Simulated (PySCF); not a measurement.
# Rb⁺ at other levels of theory

Starting from one script, swap the method and compare what comes out for Rb⁺.

Program: PySCF 2.14.0. Level of theory: each script names its method and basis. These are calculated values, not measurements.

2 further runs of the same task are left out: 2 for a known fault of the program.

## Step 1: The atom

Rb⁺: 1 atom, charge 1, spin multiplicity 1.

## Step 2: Base script

input.py reads:

```python
from pyscf import gto, scf, cc

mol = gto.M(
    atom='Rb 0 0 0',
    basis='crenbl',
    ecp={'Rb': 'crenbl'},
    charge=1,
    spin=0,
    verbose=4,
)
mf = scf.UHF(mol)
mf.kernel()
mycc = cc.CCSD(mf)
mycc.kernel()
mf.dip_moment()
print('orbital energies (hartree):', [e[max(0, n-3):n+3].round(4) for e, n in zip(mf.mo_energy, mol.nelec)])
```

Launch:

```sh
> OMP_NUM_THREADS=1 python input.py
```

The log of this run is left out.

In short: E(SCF) = -23.635073 Eh, 6 cycles, E(CCSD) − E(SCF) = -0.02593 Eh.

## Step 3: Revtpss (UKS)

Edit 1 changes functional: none (Hartree–Fock) → revtpss; SCF type: UHF → UKS; step after the SCF: ccsd → analyze.

Edit input.py of step 2 so:

```diff
@@ -1,2 +1,2 @@
-from pyscf import gto, scf, cc
+from pyscf import gto, dft
 
@@ -10,6 +10,5 @@
 )
-mf = scf.UHF(mol)
+mf = dft.UKS(mol, xc='revtpss')
 mf.kernel()
-mycc = cc.CCSD(mf)
-mycc.kernel()
+mf.mulliken_pop()
 mf.dip_moment()
```

Launch:

```sh
> OMP_NUM_THREADS=1 python input.py
```

Standard output:

```text
PySCF version 2.14.0

[INPUT] verbose = 4
[INPUT] num. atoms = 1
[INPUT] num. electrons = 8
[INPUT] charge = 1
[INPUT] spin (= nelec alpha-beta = 2S) = 0
[INPUT] symmetry False subgroup None
[INPUT] Mole.unit = angstrom
[INPUT] Symbol           X                Y                Z      unit          X                Y                Z       unit  Magmom
[INPUT]  1 Rb     0.000000000000   0.000000000000   0.000000000000 AA    0.000000000000   0.000000000000   0.000000000000 Bohr   0.0

nuclear repulsion = 0
number of shells = 10
number of NR pGTOs = 20
number of NR cGTOs = 20
basis = crenbl
ecp = {'Rb': 'crenbl'}

******** <class 'pyscf.dft.uks.UKS'> ********
method = UKS
initial guess = minao
damping factor = 0
level_shift factor = 0
DIIS = <class 'pyscf.scf.diis.CDIIS'>
diis_start_cycle = 1
diis_space = 8
diis_damp = 0
SCF conv_tol = 1e-09
SCF conv_tol_grad = None
SCF max_cycles = 50
direct_scf = True
direct_scf_tol = 1e-13
number electrons alpha = 4  beta = 4
XC library pyscf.dft.libxc version 7.0.0
    S. Lehtola, C. Steigemann, M. J.T. Oliveira, and M. A.L. Marques.,  SoftwareX 7, 1–5 (2018)
XC functionals = revtpss
    J. P. Perdew, A. Ruzsinszky, G. I. Csonka, L. A. Constantin, and J. Sun.,  Phys. Rev. Lett. 103, 026403 (2009)
    J. P. Perdew, A. Ruzsinszky, G. I. Csonka, L. A. Constantin, and J. Sun.,  Phys. Rev. Lett. 106, 179902 (2011)
    J. P. Perdew, A. Ruzsinszky, G. I. Csonka, L. A. Constantin, and J. Sun.,  Phys. Rev. Lett. 103, 026403 (2009)
    J. P. Perdew, A. Ruzsinszky, G. I. Csonka, L. A. Constantin, and J. Sun.,  Phys. Rev. Lett. 106, 179902 (2011)
radial grids:
    Treutler-Ahlrichs [JCP 102, 346 (1995); DOI:10.1063/1.469408] (M4) radial grids

becke partition: Becke, JCP 88, 2547 (1988); DOI:10.1063/1.454033
pruning grids: <function nwchem_prune>
grids dens level: 3
symmetrized grids: False
atomic radii adjust function: <function treutler_atomic_radii_adjust>
small_rho_cutoff = 0
Set gradient conv threshold to 3.16228e-05
tot grids = 21912
init E= -15.5076857686076
[... the frontier-level lines of each cycle are left out ...]
cycle= 1 E= -23.8551100720734  delta_E= -8.35  |g|= 0.125  |ddm|= 10.2
cycle= 2 E= -23.861827270754  delta_E= -0.00672  |g|= 0.0606  |ddm|= 0.761
cycle= 3 E= -23.8636652349587  delta_E= -0.00184  |g|= 0.00027  |ddm|= 0.262
cycle= 4 E= -23.8636652453192  delta_E= -1.04e-08  |g|= 1.39e-06  |ddm|= 0.000205
cycle= 5 E= -23.8636652453196  delta_E= -3.62e-13  |g|= 5.05e-09  |ddm|= 1.56e-06
Extra cycle  E= -23.8636652453196  delta_E= 3.55e-15  |g|= 2.29e-09  |ddm|= 2.81e-08
converged SCF energy = -23.8636652453196  <S^2> = -1.0658141e-14  2S+1 = 1
 ** Mulliken pop       alpha | beta **
pop of  0 Rb 4s       -0.76829 | -0.76829
pop of  0 Rb 5s        1.03594 | 1.03594
pop of  0 Rb 6s        0.72788 | 0.72788
pop of  0 Rb 7s        0.00613 | 0.00613
pop of  0 Rb 8s       -0.00166 | -0.00166
pop of  0 Rb 4px      -0.02553 | -0.02553
pop of  0 Rb 4py      -0.02553 | -0.02553
pop of  0 Rb 4pz      -0.02553 | -0.02553
pop of  0 Rb 5px       0.59359 | 0.59359
pop of  0 Rb 5py       0.59359 | 0.59359
pop of  0 Rb 5pz       0.59359 | 0.59359
pop of  0 Rb 6px       0.42764 | 0.42764
pop of  0 Rb 6py       0.42764 | 0.42764
pop of  0 Rb 6pz       0.42764 | 0.42764
pop of  0 Rb 7px       0.00495 | 0.00495
pop of  0 Rb 7py       0.00495 | 0.00495
pop of  0 Rb 7pz       0.00495 | 0.00495
pop of  0 Rb 8px      -0.00065 | -0.00065
pop of  0 Rb 8py      -0.00065 | -0.00065
pop of  0 Rb 8pz      -0.00065 | -0.00065
In total             4.00000 | 4.00000
 ** Mulliken atomic charges   ( Nelec_alpha | Nelec_beta ) **
charge of  0Rb =      1.00000  (     4.00000      4.00000 )

WARN: System has nonzero charge 1; the dipole moment is origin-dependent.
Location of origin: [0. 0. 0.]

Dipole moment(X, Y, Z, Debye):  0.00000,  0.00000,  0.00000
orbital energies (hartree): [array([-0.8019, -0.8019, -0.8019, -0.206 , -0.1231, -0.1231]), array([-0.8019, -0.8019, -0.8019, -0.206 , -0.1231, -0.1231])]
```

It took 1 s on 1 thread of Arm Neoverse V2, shared host.

This run: E(SCF) = -23.863665 Eh, 5 cycles.

## Step 4: SCF alone

Edit 2 changes step after the SCF: ccsd → none.

Edit input.py of step 2 so:

```diff
@@ -1,2 +1,2 @@
-from pyscf import gto, scf, cc
+from pyscf import gto, scf
 
@@ -12,4 +12,2 @@
 mf.kernel()
-mycc = cc.CCSD(mf)
-mycc.kernel()
 mf.dip_moment()
```

Launch:

```sh
> OMP_NUM_THREADS=1 python input.py
```

Standard output:

```text
PySCF version 2.14.0

[INPUT] verbose = 4
[INPUT] num. atoms = 1
[INPUT] num. electrons = 8
[INPUT] charge = 1
[INPUT] spin (= nelec alpha-beta = 2S) = 0
[INPUT] symmetry False subgroup None
[INPUT] Mole.unit = angstrom
[INPUT] Symbol           X                Y                Z      unit          X                Y                Z       unit  Magmom
[INPUT]  1 Rb     0.000000000000   0.000000000000   0.000000000000 AA    0.000000000000   0.000000000000   0.000000000000 Bohr   0.0

nuclear repulsion = 0
number of shells = 10
number of NR pGTOs = 20
number of NR cGTOs = 20
basis = crenbl
ecp = {'Rb': 'crenbl'}

******** <class 'pyscf.scf.uhf.UHF'> ********
method = UHF
initial guess = minao
damping factor = 0
level_shift factor = 0
DIIS = <class 'pyscf.scf.diis.CDIIS'>
diis_start_cycle = 1
diis_space = 8
diis_damp = 0
SCF conv_tol = 1e-09
SCF conv_tol_grad = None
SCF max_cycles = 50
direct_scf = True
direct_scf_tol = 1e-13
number electrons alpha = 4  beta = 4
Set gradient conv threshold to 3.16228e-05
init E= -15.1120803383112
[... the frontier-level lines of each cycle are left out ...]
cycle= 1 E= -23.6225657402812  delta_E= -8.51  |g|= 0.454  |ddm|= 11.1
cycle= 2 E= -23.6350278612872  delta_E= -0.0125  |g|= 0.0149  |ddm|= 0.265
cycle= 3 E= -23.6350721480922  delta_E= -4.43e-05  |g|= 0.00128  |ddm|= 0.0269
cycle= 4 E= -23.6350726875421  delta_E= -5.39e-07  |g|= 0.000153  |ddm|= 0.011
cycle= 5 E= -23.6350727000074  delta_E= -1.25e-08  |g|= 4.47e-06  |ddm|= 0.00156
cycle= 6 E= -23.6350727000232  delta_E= -1.57e-11  |g|= 3.34e-07  |ddm|= 3.14e-05
Extra cycle  E= -23.6350727000233  delta_E= -1.17e-13  |g|= 5.62e-08  |ddm|= 1.25e-06
converged SCF energy = -23.6350727000233  <S^2> = -1.0658141e-14  2S+1 = 1

WARN: System has nonzero charge 1; the dipole moment is origin-dependent.
Location of origin: [0. 0. 0.]

Dipole moment(X, Y, Z, Debye):  0.00000,  0.00000,  0.00000
orbital energies (hartree): [array([-1.0096, -1.0096, -1.0096, -0.1391, -0.0902, -0.0902]), array([-1.0096, -1.0096, -1.0096, -0.1391, -0.0902, -0.0902])]
```

It took 0.49 s on 1 thread of Arm Neoverse V2, shared host.

Result: E(SCF) = -23.635073 Eh (no change), 6 cycles.

## Step 5: M062x (UKS)

Edit 3 changes functional: none (Hartree–Fock) → m062x; SCF type: UHF → UKS; step after the SCF: ccsd → analyze.

Edit input.py of step 2 so:

```diff
@@ -1,2 +1,2 @@
-from pyscf import gto, scf, cc
+from pyscf import gto, dft
 
@@ -10,6 +10,5 @@
 )
-mf = scf.UHF(mol)
+mf = dft.UKS(mol, xc='m062x')
 mf.kernel()
-mycc = cc.CCSD(mf)
-mycc.kernel()
+mf.mulliken_pop()
 mf.dip_moment()
```

Launch:

```sh
> OMP_NUM_THREADS=1 python input.py
```

Standard output:

```text
PySCF version 2.14.0

[INPUT] verbose = 4
[INPUT] num. atoms = 1
[INPUT] num. electrons = 8
[INPUT] charge = 1
[INPUT] spin (= nelec alpha-beta = 2S) = 0
[INPUT] symmetry False subgroup None
[INPUT] Mole.unit = angstrom
[INPUT] Symbol           X                Y                Z      unit          X                Y                Z       unit  Magmom
[INPUT]  1 Rb     0.000000000000   0.000000000000   0.000000000000 AA    0.000000000000   0.000000000000   0.000000000000 Bohr   0.0

nuclear repulsion = 0
number of shells = 10
number of NR pGTOs = 20
number of NR cGTOs = 20
basis = crenbl
ecp = {'Rb': 'crenbl'}

******** <class 'pyscf.dft.uks.UKS'> ********
method = UKS
initial guess = minao
damping factor = 0
level_shift factor = 0
DIIS = <class 'pyscf.scf.diis.CDIIS'>
diis_start_cycle = 1
diis_space = 8
diis_damp = 0
SCF conv_tol = 1e-09
SCF conv_tol_grad = None
SCF max_cycles = 50
direct_scf = True
direct_scf_tol = 1e-13
number electrons alpha = 4  beta = 4
XC library pyscf.dft.libxc version 7.0.0
    S. Lehtola, C. Steigemann, M. J.T. Oliveira, and M. A.L. Marques.,  SoftwareX 7, 1–5 (2018)
XC functionals = m062x
    Y. Zhao and D. G. Truhlar.,  Theor. Chem. Acc. 120, 215 (2008)
    Y. Zhao and D. G. Truhlar.,  Theor. Chem. Acc. 120, 215 (2008)
radial grids:
    Treutler-Ahlrichs [JCP 102, 346 (1995); DOI:10.1063/1.469408] (M4) radial grids

becke partition: Becke, JCP 88, 2547 (1988); DOI:10.1063/1.454033
pruning grids: <function nwchem_prune>
grids dens level: 3
symmetrized grids: False
atomic radii adjust function: <function treutler_atomic_radii_adjust>
small_rho_cutoff = 0
Set gradient conv threshold to 3.16228e-05
tot grids = 21912
init E= -15.4383834362069
[... the frontier-level lines of each cycle are left out ...]
cycle= 1 E= -23.8293722623118  delta_E= -8.39  |g|= 0.139  |ddm|= 10.1
cycle= 2 E= -23.8335192819112  delta_E= -0.00415  |g|= 0.0276  |ddm|= 0.735
cycle= 3 E= -23.8338525635808  delta_E= -0.000333  |g|= 0.00533  |ddm|= 0.15
cycle= 4 E= -23.8338656784078  delta_E= -1.31e-05  |g|= 4.44e-05  |ddm|= 0.0279
cycle= 5 E= -23.8338656794912  delta_E= -1.08e-09  |g|= 1.14e-06  |ddm|= 0.000459
cycle= 6 E= -23.8338656794918  delta_E= -5.9e-13  |g|= 2.54e-07  |ddm|= 8.91e-06
Extra cycle  E= -23.8338656794918  delta_E= -1.07e-14  |g|= 8.35e-08  |ddm|= 2.02e-06
converged SCF energy = -23.8338656794918  <S^2> = -1.0658141e-14  2S+1 = 1
 ** Mulliken pop       alpha | beta **
pop of  0 Rb 4s       -0.76507 | -0.76507
pop of  0 Rb 5s        1.03222 | 1.03222
pop of  0 Rb 6s        0.72365 | 0.72365
pop of  0 Rb 7s        0.01366 | 0.01366
pop of  0 Rb 8s       -0.00446 | -0.00446
pop of  0 Rb 4px      -0.02517 | -0.02517
pop of  0 Rb 4py      -0.02517 | -0.02517
pop of  0 Rb 4pz      -0.02517 | -0.02517
pop of  0 Rb 5px       0.59046 | 0.59046
pop of  0 Rb 5py       0.59046 | 0.59046
pop of  0 Rb 5pz       0.59046 | 0.59046
pop of  0 Rb 6px       0.43017 | 0.43017
pop of  0 Rb 6py       0.43017 | 0.43017
pop of  0 Rb 6pz       0.43017 | 0.43017
pop of  0 Rb 7px       0.00524 | 0.00524
pop of  0 Rb 7py       0.00524 | 0.00524
pop of  0 Rb 7pz       0.00524 | 0.00524
pop of  0 Rb 8px      -0.00070 | -0.00070
pop of  0 Rb 8py      -0.00070 | -0.00070
pop of  0 Rb 8pz      -0.00070 | -0.00070
In total             4.00000 | 4.00000
 ** Mulliken atomic charges   ( Nelec_alpha | Nelec_beta ) **
charge of  0Rb =      1.00000  (     4.00000      4.00000 )

WARN: System has nonzero charge 1; the dipole moment is origin-dependent.
Location of origin: [0. 0. 0.]

Dipole moment(X, Y, Z, Debye): -0.00000, -0.00000,  0.00000
orbital energies (hartree): [array([-0.911 , -0.911 , -0.911 , -0.1935, -0.1239, -0.1239]), array([-0.911 , -0.911 , -0.911 , -0.1935, -0.1239, -0.1239])]
```

Run time: 1 s. Hardware: 1 thread of Arm Neoverse V2, shared host.

Result: E(SCF) = -23.833866 Eh, 6 cycles.

## Step 6: Side by side

```tsv
run	E(SCF) (hartree)	from base (eV)	cycles	gap (eV)	after the SCF
base	-23.635073	0	6	23.69	CCSD correlation -0.706 eV
revtpss (UKS)	-23.863665	not comparable	5	16.22	n/a
SCF alone	-23.635073	0.0000	6	23.69	n/a
m062x (UKS)	-23.833866	not comparable	6	19.52	n/a
```

Wall time on 1 thread of Arm Neoverse V2, shared host, start-up included: base 0.61 s; revtpss (UKS) 1 s; SCF alone 0.49 s; m062x (UKS) 1 s.

**Reading.** The gap between the frontier levels is 16.2 eV with revtpss (0 % exact exchange) and 19.5 eV with m062x (54 %): exact exchange opens it. A lower total energy from another functional means nothing by itself.
